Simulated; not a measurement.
# B4MoRu: a trial structure relaxed, part 2 of 2

The task: take a trial cell of B4MoRu to zero force and stress.

DFT PBE, scalar-relativistic, plane waves, PAW. Earlier steps stand in the parts before.

## Step 4: Spin check on a coarse mesh

input.yaml reads:

```yaml
crystal:
  lattice:
    - [0.0, 2.9566227792, 2.9566227792]
    - [2.9566227792, 0.0, 2.9566227792]
    - [2.9566227792, 2.9566227792, 0.0]
  atoms:
    - { symbol: B, position: [0.6206299996, 0.6206299996, 0.1381100013] }
    - { symbol: B, position: [0.6206299996, 0.1381100013, 0.6206299996] }
    - { symbol: B, position: [0.1381100013, 0.6206299996, 0.6206299996] }
    - { symbol: B, position: [0.6206299996, 0.6206299996, 0.6206299996] }
    - { symbol: Mo, position: [0.25, 0.25, 0.25], spin: 1.0 }
    - { symbol: Ru, position: [0.0, 0.0, 0.0], spin: 1.0 }
basis:
  ecutwfc: 420
kpoints:
  mp_grid: { grid: [6, 6, 6] }
hamiltonian:
  xc: pbe
scf:
  occupations: { method: gaussian, width: 0.1 }
  lower_state_search: "off"
output:
  forces: true
  stress: true
  eigenvalues: true
  populations: true
magnetization:
  spin_polarized: true
```

Launch:

```bash
> dft run input.yaml --threads 1 --pin off --max-ram 2560MiB --backend cpu --events-out ev --progress --plain --runs-dir out
```

The log of the run, shortened:

```text
[...]
SCF converged after 17 iterations
Magnetization: -0.0000 μB (21.0000 up, 21.0000 down)
Absolute magnetization: 0.0000 μB (∫|ρ↑−ρ↓|, with the PAW one-centre terms)
Spin contamination: 0.0000 ħ² per cell (⟨S²⟩ above its minimum at these occupations)
Per-site moments (μB) at R_I (Å): [(-8.156952671455221e-8, 0.8322430688611848), (-8.15695265387729e-8, 0.8322430688611848), (-8.156952671589471e-8, 0.8322430688611848), (-8.156952673055247e-8, 0.8322430688611848), (-5.477899683791512e-7, 1.0081946357068825), (-8.955208218688218e-7, [...]
Free energy (F): -11455.138863 eV
[...]
E sigma→0 (E₀):  -11455.127392 eV
Entropy (-TS):   -0.022942 eV (-3.824 meV/atom)
Fermi energy:    19.768255 eV
[...]
--- Forces (eV/Å), atoms counted from 1 ---
  atom   1  B      0.03116055     0.03116055    -0.03116055
  atom   2  B      0.03116055    -0.03116055     0.03116055
  atom   3  B     -0.03116055     0.03116055     0.03116055
  atom   4  B     -0.03116055    -0.03116055    -0.03116055
  atom   5  Mo     0.00000000     0.00000000     0.00000000
  atom   6  Ru     0.00000000    -0.00000000    -0.00000000
[...]
--- Stress (GPa, compression-positive) ---
        0.107017      -0.000000       0.000000
        0.000000       0.107017      -0.000000
        0.000000      -0.000000       0.107017
  P = ⅓ Tr σ = 0.1070 GPa (1.070 kbar)
--- Band table (eV; the first three rows and the last of 32) ---
[...]
--- Löwdin populations: 6 sites ---
  site symbol       q [e]    m [muB]
     0      B      3.1872    -0.0000
     1      B      3.1872    -0.0000
     2      B      3.1872    -0.0000
     3      B      3.1872    -0.0000
     4     Mo     13.6002    -0.0000
     5     Ru     15.5029    -0.0000
  spilling = 0.003525 (of n_electrons = 42.000000)
```

It took 11 s on 1 thread of Arm Neoverse V1, shared host; peak memory 0.34 GiB.

Per atom:

```tsv
atom	Löwdin electrons
B1	3.19
B2	3.19
B3	3.19
B4	3.19
Mo5	13.60
Ru6	15.50
```

The same cell is solved with trial moments on Mo and Ru. The largest site moment that stays is 0.00 μB and the cell's total 0.00 μB. The workflow keeps spin only above 0.25 μB on a site, so the next run goes without spin.

## Step 5: Relaxation on the finer mesh

The end of the coarse run is made exact in the group found at a tolerance of 0.06 Å and reduced to its primitive cell.

input.yaml reads:

```yaml
crystal:
  lattice:
    - [0.0, 2.9566227792, 2.9566227792]
    - [2.9566227792, 0.0, 2.9566227792]
    - [2.9566227792, 2.9566227792, 0.0]
  atoms:
    - { symbol: B, position: [0.6206299996, 0.6206299996, 0.1381100013] }
    - { symbol: B, position: [0.6206299996, 0.1381100013, 0.6206299996] }
    - { symbol: B, position: [0.1381100013, 0.6206299996, 0.6206299996] }
    - { symbol: B, position: [0.6206299996, 0.6206299996, 0.6206299996] }
    - { symbol: Mo, position: [0.25, 0.25, 0.25] }
    - { symbol: Ru, position: [0.0, 0.0, 0.0] }
basis:
  ecutwfc: 420
kpoints:
  mp_grid: { grid: [12, 12, 12] }
hamiltonian:
  xc: pbe
scf:
  occupations: { method: gaussian, width: 0.1 }
output:
  forces: true
  stress: true
  eigenvalues: true
relax:
  adjacent_minimum: "off"
  f_tol: 0.01
  max_steps: 80
  cell: { stress_tol: 0.05 }
```

Launch:

```bash
> dft run input.yaml --threads 1 --pin off --max-ram 2560MiB --backend cpu --events-out ev --progress --plain --runs-dir out
```

The log of the run, shortened:

```text
Warning: RAYON_NUM_THREADS=1 ignored (pool sized by the plan → 1); use --threads N
[...]
Pseudopotentials: kind: paw
Pseudopotential: B, paw, valence charge 3, recommended cutoff 420 eV (normal), B.paw
Pseudopotential: Mo, paw, valence charge 14, recommended cutoff 420 eV (normal), Mo.paw
Pseudopotential: Ru, paw, valence charge 16, recommended cutoff 420 eV (normal), Ru.paw
Functional definition: PBE
[...]
Crystal: 6 atoms, lattice volume = 51.691 Å³
Basis set: ecut = 420 eV, 965 PW (Γ), exchange–correlation on 60×60×60 points (8 copies of the dense FFT grid, shifted against one another)
Bands: 27, of which v1, the nominal top of the filled ones, is band 21 counted from 1 (20 counted from 0)
Symmetry: 24 space group operations
Space group: F-43m (ITA 216), of the structure as read, at distance tolerance 3.7e-5 Å
k-points: 72 of 1728 (time reversal used)
[...]
[... band rows left out ...]
[...]
--- Relaxed structure (2 steps of the walk, 2 accepted, 1 SCFs on fresh bases) ---
  F+E_penalty+E_count = -11455.13173314 eV   max|allowed force component| = 1.319e-3 eV/Å   (the final SCF, on the basis selected at the relaxed cell)
  cell:  # Å, volume = 51.7186 Å³
    - [-2.8024546180925743e-34, 2.9571420620294866, 2.9571420620294866]
    - [2.9571420620294866, -6.369215041119487e-34, 2.9571420620294866]
    - [2.9571420620294866, 2.9571420620294866, -1.0700281269080738e-33]
  atoms:
    - { symbol: B, position: [0.6206309719320308, 0.6206309719320308, 0.13810708420390805] }
    - { symbol: B, position: [0.6206309719320308, 0.13810708420390805, 0.6206309719320309] }
    - { symbol: B, position: [0.13810708420390805, 0.6206309719320308, 0.6206309719320309] }
    - { symbol: B, position: [0.6206309719320308, 0.6206309719320308, 0.6206309719320308] }
    - { symbol: Mo, position: [0.25000000000000006, 0.25000000000000006, 0.25000000000000006] }
    - { symbol: Ru, position: [-2.3131317529237084e-18, -2.312893014050984e-18, -2.312797518501894e-18] }
```

Wall time 34 s (1 thread of Arm Neoverse V1, shared host); peak memory 0.41 GiB.

Step by step:

| step | energy from step 1 (eV/cell) | largest force component (eV/Å) | pressure (GPa) | volume (Å³) |
| --- | --- | --- | --- | --- |
| 1 | 0.0000 | 0.0018 | 0.15 | 51.69 |
| 2 | 0.0000 | 0.0013 | -0.01 | 51.72 |
| 3 | 0.0000 | 0.0013 | -0.01 | 51.72 |

Step 1 is the start. Step 3 repeats the geometry before it on a plane-wave basis chosen anew for that cell, so its energy need not be comparable with the rows above.

Lengths and angles in the start's conventional setting:

|  | before | after | change |
| --- | --- | --- | --- |
| a (Å) | 5.913 | 5.914 | 0.0 % |
| b (Å) | 5.913 | 5.914 | 0.0 % |
| c (Å) | 5.913 | 5.914 | 0.0 % |
| volume (Å³/atom) | 8.62 | 8.62 | +0.1 % |
| shortest distance (Å) | 2.018 | 2.018 | 0.0 % |
| space group (0.01 Å) | F-43m | F-43m | same |

The run keeps the 24 symmetry operations of the start, so it could not have lowered the symmetry.

## Step 6: Summary of results

The summary covers parts 1 to 2. Changes of volume or cell count from the first structure of part 1.

| quantity | value |
| --- | --- |
| symmetry at the end (tolerance 0.05 Å) | space group F-43m (No. 216) |
| conventional cell | a = 5.914 Å, b = 5.914 Å, c = 5.914 Å, α = 90.00°, β = 90.00°, γ = 90.00° |
| volume | 8.62 Å³/atom |
| energy over the elements | +0.54 eV/atom |
| gap on the mesh | none (metal) |

**Reading.** The space group F-43m (No. 216) is kept, and the volume per atom shrinks by 22.8 % from the first guess. The formation energy is positive, so the separate elements lie lower. No finished test with a distortion of lower symmetry is shown, so the end may be a saddle point. Other magnetic orders were not searched.
